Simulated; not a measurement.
# AlGeH₂ (quartet): wave-function methods side by side, cc-pVDZ, part 2 of 2

Gaussian basis; cc-pVDZ, core rule «outside noble gas», up to 19 orbitals frozen.

## (8) CCSDT(Q) on UHF

in.yaml reads:

```yaml
crystal:
  periodic: [false, false, false]
  atoms:
    - {symbol: Ge, position_ang: [0.000000, 0.003318, 0.673029]}
    - {symbol: Al, position_ang: [0.000000, -0.073496, -1.676950]}
    - {symbol: H, position_ang: [0.000000, 1.354593, -0.403542]}
    - {symbol: H, position_ang: [0.000000, 0.373709, -3.209907]}
basis:
  gaussian: {orbitals: cc-pVDZ}
magnetization: {spin_polarized: true, initial_magnetization: 3}
correlation: {method: ccsdt_q, electrons: outside_noble_gas}
```

Launch:

```bash
> dft run in.yaml --threads 1 --pin off --events-out ev --progress --plain --max-ram 2393MiB
```

Log, shortened:

```text
Functional definition: HF
  name "HF"
  cite "Fock, Z. Phys. 61, 126 (1930) doi:10.1007/BF01340294"
  parent pbe
[...]
1072 factors; integrals over basis functions are off by at most 1.4e-7 eV
[...]
mean field -63083.59407149 eV, -2318.2793225313 hartree, gradient 3.6e-6 eV, S^2 3.770516; 12 other end points of the search recorded, 0 dependent functions left out
determinant -63083.59407149 eV, -2318.2793225313 hartree, with singles and doubles -63087.66768676 eV, -2318.4290251313 hartree
determinant -63083.21716274 eV, -2318.2654713904 hartree, with singles and doubles -63087.24551346 eV, -2318.4135105487 hartree
determinant -63081.92718349 eV, -2318.2180655274 hartree, with singles and doubles -63086.21447759 eV, -2318.3756206795 hartree
determinant -63081.17749005 eV, -2318.1905148014 hartree, with singles and doubles -63085.42427376 eV, -2318.3465812244 hartree
[...]
determinant -63080.35085607 eV, -2318.1601365632 hartree, with singles and doubles -63084.67173860 eV, -2318.3189260673 hartree
determinant -63083.59407149 eV, -2318.2793225313 hartree, with singles and doubles -63087.66873477 eV, -2318.4290636452 hartree
determinant -63083.21716274 eV, -2318.2654713904 hartree, with singles and doubles -63087.24593364 eV, -2318.4135259903 hartree
19 core orbitals not correlated: weight in the atoms' cores, before any rotation towards them, 1.000 or more for the frozen orbitals, at most 0.000 for the correlated occupied ones
reference -63083.59407149 eV, -2318.2793225313 hartree; 6, 3 occupied and 30, 33 virtual orbitals, 1072 factors
second order -3.16690925 eV of doubles, -0.00000000 eV of singles
cycle   1  -3.78530208 eV  change   -6.2e-1 eV  update   8.2e-2
[...]
cycle  21  -4.24477683 eV  change    7.2e-7 eV  update   5.7e-7
perturbative correction -0.00692865 eV, -0.0002546232 hartree
Total energy: -63087.84577697 eV, -2318.4355698258 hartree
```

It took 28 s on 1 thread of Arm Neoverse V1, shared host; peak memory 0.26 GiB.

From the report: ⟨S²⟩ of the determinant 3.771 (pure quartet: 3.75); correlation -4.2517 eV; T1 0.030; largest double amplitude 0.06.

## (9) CASSCF and MRCISD+Q, 9 electrons in 10 orbitals

in.yaml: that of step 8 with these lines changed.

```diff
@@ -9,3 +9,3 @@
   gaussian: {orbitals: cc-pVDZ}
-magnetization: {spin_polarized: true, initial_magnetization: 3}
-correlation: {method: ccsdt_q, electrons: outside_noble_gas}
+magnetization: {spin_polarized: false, initial_magnetization: 3}
+correlation: {method: fic_mrcisd_q, electrons: outside_noble_gas, active_space: {window: {electrons: 9, orbitals: 10}, shells: [{species: Al, l: s, shell: 3}, {species: Al, l: p, shell: 3}, {species: Ge, l: s, shell: 4}, {species: Ge, l: p, shell: 4}, {species: H, l: s, shell: 1}]}}
```

The command is unchanged.

Log, shortened:

```text
Functional definition: HF
  name "HF"
  cite "Fock, Z. Phys. 61, 126 (1930) doi:10.1007/BF01340294"
  parent pbe
[...]
1072 factors; integrals over basis functions are off by at most 1.4e-7 eV
[...]
mean field -63083.46332749 eV, -2318.2745177782 hartree, gradient 7.6e-6 eV, S^2 3.750000; 6 other end points of the search recorded, 0 dependent functions left out
reference -63083.46332749 eV, -2318.2745177782 hartree; 25, 22 occupied and 30, 33 virtual orbitals, 1072 factors
state -63085.14375386 eV, -2318.3362723081 hartree
contracted CI cycle   1: correlation 0.00000000 eV, 0.0000000000 hartree, residual 1.07e1 eV
contracted CI cycle   2: correlation -2.39154953 eV, -0.0878878241 hartree, residual 2.25e0 eV
contracted CI cycle   3: correlation -2.49840655 eV, -0.0918147473 hartree, residual 5.26e-1 eV
contracted CI cycle   4: correlation -2.50429633 eV, -0.0920311926 hartree, residual 1.49e-1 eV
contracted CI cycle   5: correlation -2.50477088 eV, -0.0920486321 hartree, residual 4.31e-2 eV
contracted CI cycle   6: correlation -2.50481309 eV, -0.0920501831 hartree, residual 1.37e-2 eV
contracted CI cycle   7: correlation -2.50481741 eV, -0.0920503420 hartree, residual 4.42e-3 eV
contracted CI cycle   8: correlation -2.50481785 eV, -0.0920503580 hartree, residual 1.36e-3 eV
state -63085.14375386 eV, -2318.3362723081 hartree; corrected -63087.81528429 eV, -2318.4344492407 hartree
Total energy: -63087.81528429 eV, -2318.4344492407 hartree
Checks for a lower state left out: starts, orbital_swaps
```

Wall time 14 s (1 thread of Arm Neoverse V1, shared host); peak memory 0.56 GiB.

From the report: 12,656 determinants; active occupations 1.98, 1.97, 1.94, 1.01, 1.00, 0.99, 0.04, 0.03, 0.02, 0.01.

## (10) CASSCF and NEVPT4(SD), 9 electrons in 10 orbitals

in.yaml reads:

```yaml
crystal:
  periodic: [false, false, false]
  atoms:
    - {symbol: Ge, position_ang: [0.000000, 0.003318, 0.673029]}
    - {symbol: Al, position_ang: [0.000000, -0.073496, -1.676950]}
    - {symbol: H, position_ang: [0.000000, 1.354593, -0.403542]}
    - {symbol: H, position_ang: [0.000000, 0.373709, -3.209907]}
basis:
  gaussian: {orbitals: cc-pVDZ}
magnetization: {spin_polarized: false, initial_magnetization: 3}
correlation: {method: fic_nevpt4_sd, electrons: outside_noble_gas, active_space: {window: {electrons: 9, orbitals: 10}, shells: [{species: Al, l: s, shell: 3}, {species: Al, l: p, shell: 3}, {species: Ge, l: s, shell: 4}, {species: Ge, l: p, shell: 4}, {species: H, l: s, shell: 1}]}}
```

Same command.

Log:

```text
Functional definition: HF
  name "HF"
  cite "Fock, Z. Phys. 61, 126 (1930) doi:10.1007/BF01340294"
  parent pbe
  exchange = exact_x
  correlation = 0
1072 factors; integrals over basis functions are off by at most 1.4e-7 eV
mean field evaluation 1: about -63082.5056 eV, gradient 7.8e0 eV
mean field evaluation 2: about -63082.5093 eV, gradient 7.8e0 eV
mean field evaluation 4: about -63083.4428 eV, gradient 9.8e-1 eV
mean field evaluation 8: about -63083.4633 eV, gradient 5.5e-3 eV
mean field evaluation 16: about -63082.9943 eV, gradient 4.0e-5 eV
mean field evaluation 32: about -63083.3789 eV, gradient 7.2e-1 eV
mean field -63083.46332749 eV, -2318.2745177782 hartree, gradient 7.6e-6 eV, S^2 3.750000; 6 other end points of the search recorded, 0 dependent functions left out
reference -63083.46332749 eV, -2318.2745177782 hartree; 25, 22 occupied and 30, 33 virtual orbitals, 1072 factors
state -63085.14375386 eV, -2318.3362723081 hartree
state -63085.14375386 eV, -2318.3362723081 hartree; corrected -63087.72037577 eV, -2318.4309614168 hartree
Total energy: -63087.72037577 eV, -2318.4309614168 hartree
Checks for a lower state left out: starts, orbital_swaps
```

Run time: 13 s. Hardware: 1 thread of Arm Neoverse V1, shared host; peak memory 0.56 GiB.

From the report: 12,656 determinants; active occupations 1.98, 1.97, 1.94, 1.01, 1.00, 0.99, 0.04, 0.03, 0.02, 0.01.

## (11) CASSCF and NEVPT2, 9 electrons in 10 orbitals

in.yaml reads:

```yaml
crystal:
  periodic: [false, false, false]
  atoms:
    - {symbol: Ge, position_ang: [0.000000, 0.003318, 0.673029]}
    - {symbol: Al, position_ang: [0.000000, -0.073496, -1.676950]}
    - {symbol: H, position_ang: [0.000000, 1.354593, -0.403542]}
    - {symbol: H, position_ang: [0.000000, 0.373709, -3.209907]}
basis:
  gaussian: {orbitals: cc-pVDZ}
magnetization: {spin_polarized: false, initial_magnetization: 3}
correlation: {method: sc_nevpt2, electrons: outside_noble_gas, active_space: {window: {electrons: 9, orbitals: 10}, shells: [{species: Al, l: s, shell: 3}, {species: Al, l: p, shell: 3}, {species: Ge, l: s, shell: 4}, {species: Ge, l: p, shell: 4}, {species: H, l: s, shell: 1}]}}
```

The command is unchanged.

Log:

```text
Functional definition: HF
  name "HF"
  cite "Fock, Z. Phys. 61, 126 (1930) doi:10.1007/BF01340294"
  parent pbe
  exchange = exact_x
  correlation = 0
1072 factors; integrals over basis functions are off by at most 1.4e-7 eV
mean field evaluation 1: about -63082.5056 eV, gradient 7.8e0 eV
mean field evaluation 2: about -63082.5093 eV, gradient 7.8e0 eV
mean field evaluation 4: about -63083.4428 eV, gradient 9.8e-1 eV
mean field evaluation 8: about -63083.4633 eV, gradient 5.5e-3 eV
mean field evaluation 16: about -63082.9943 eV, gradient 4.0e-5 eV
mean field evaluation 32: about -63083.3789 eV, gradient 7.2e-1 eV
mean field -63083.46332749 eV, -2318.2745177782 hartree, gradient 7.6e-6 eV, S^2 3.750000; 6 other end points of the search recorded, 0 dependent functions left out
reference -63083.46332749 eV, -2318.2745177782 hartree; 25, 22 occupied and 30, 33 virtual orbitals, 1072 factors
state -63085.14375386 eV, -2318.3362723081 hartree
state -63085.14375386 eV, -2318.3362723081 hartree; corrected -63087.06351605 eV, -2318.4068222673 hartree
Total energy: -63087.06351605 eV, -2318.4068222673 hartree
Checks for a lower state left out: starts, orbital_swaps
```

Wall time 10 s (1 thread of Arm Neoverse V1, shared host).

From the report: 12,656 determinants; active occupations 1.98, 1.97, 1.94, 1.01, 1.00, 0.99, 0.04, 0.03, 0.02, 0.01.

## (12) How many determinants matter

Natural occupations of the CASSCF valence state about the gap (report; correlated orbitals 1 to 10): 1.978, 1.969, 1.942, 1.007, 0.995, 0.993, 0.043, 0.033, 0.024, 0.014. The count of effectively unpaired electrons, Σ n²(2 − n)², is 3.03; a single determinant of this spin has 3.

## (13) All levels against the top one

The yardstick is UCCSDT(Q), where the cluster series has nearly closed. Rows without a time are mean-field rows or come out of runs for another level: lower rungs of the coupled-cluster runs, CASSCF and MRCISD of the multireference runs, or the Hartree-Fock search. The times of RCCSD(T), UCCSD(T) include forces.

Differences are taken before rounding.

| method | energy from the lowest ROHF (meV) | from UCCSDT(Q) (meV) | time |
| --- | --- | --- | --- |
| ROHF | 0.0 | +4382.5 |  |
| UHF | -130.7 | +4251.8 |  |
| RMP2 | -3319.0 | +1063.6 |  |
| UMP2 | -3297.6 | +1084.9 |  |
| CISD | -3942.3 | +440.2 | 4.9 s |
| RCCSD | -4194.3 | +188.2 |  |
| UCCSD | -4205.4 | +177.1 |  |
| RCCSD(T) | -4331.1 | +51.4 | 12 s |
| UCCSD(T) | -4338.3 | +44.2 | 14 s |
| BCCD(T) | -4331.2 | +51.3 | 9.5 s |
| RCCSDT | -4367.9 | +14.6 |  |
| UCCSDT | -4375.6 | +6.9 |  |
| RCCSDT(Q) | -4374.7 | +7.9 | 29 s |
| UCCSDT(Q) | -4382.5 | 0 | 28 s |
| CASSCF valence | -1680.5 | +2702.0 |  |
| NEVPT2 valence | -3600.3 | +782.3 | 10 s |
| NEVPT4(SD) valence | -4257.1 | +125.4 | 13 s |
| MRCISD valence | -4185.3 | +197.2 |  |
| MRCISD+Q valence | -4352.0 | +30.5 | 14 s |

Among the levels timed on like hardware and quicker than the yardstick, those that no quicker one beats, quickest first: CISD (4.9 s, +440.2 meV); BCCD(T) (9.5 s, +51.3 meV); MRCISD+Q valence (14 s, +30.5 meV).

## (14) What came out

This closing draws on all 2 parts.

```
                         quantity                                        value
    UCCSDT(Q) from the ROHF energy                                   -4.3825 eV
              RMP2 from UCCSDT(Q)                                  +1063.6 meV
              UMP2 from UCCSDT(Q)                                  +1084.9 meV
             RCCSD from UCCSDT(Q)                                   +188.2 meV
          RCCSD(T) from UCCSDT(Q)                                    +51.4 meV
          UCCSD(T) from UCCSDT(Q)                                    +44.2 meV
         RCCSDT(Q) from UCCSDT(Q)                                     +7.9 meV
    NEVPT2 valence from UCCSDT(Q)                                   +782.3 meV
NEVPT4(SD) valence from UCCSDT(Q)                                   +125.4 meV
  MRCISD+Q valence from UCCSDT(Q)                                    +30.5 meV
levels within 1 kcal/mol (43 meV)  RCCSDT, UCCSDT, RCCSDT(Q), MRCISD+Q valence
                    T1 diagnostic                                        0.026
   effectively unpaired electrons                                         3.03
```

In words: RCCSD(T) lands +51.4 meV from the yardstick (1.2 % of the correlation energy). One determinant dominates. Of the multireference levels listed MRCISD+Q valence comes nearest in total energy (+30.5 meV), which doesn't show that its space is the better one. These misses are within one basis, not against nature; the frozen cores of restricted and unrestricted runs differ, which can shift their rows.

With open shells the CI space here admits some higher excitations, so it is larger than plain CISD.

MRCISD+Q valence reaches 30.5 meV from the reference in 14 s, where UCCSDT(Q) took 28 s; the quickest level in the cost chart, CISD, takes 4.9 s and misses by 440.2 meV.
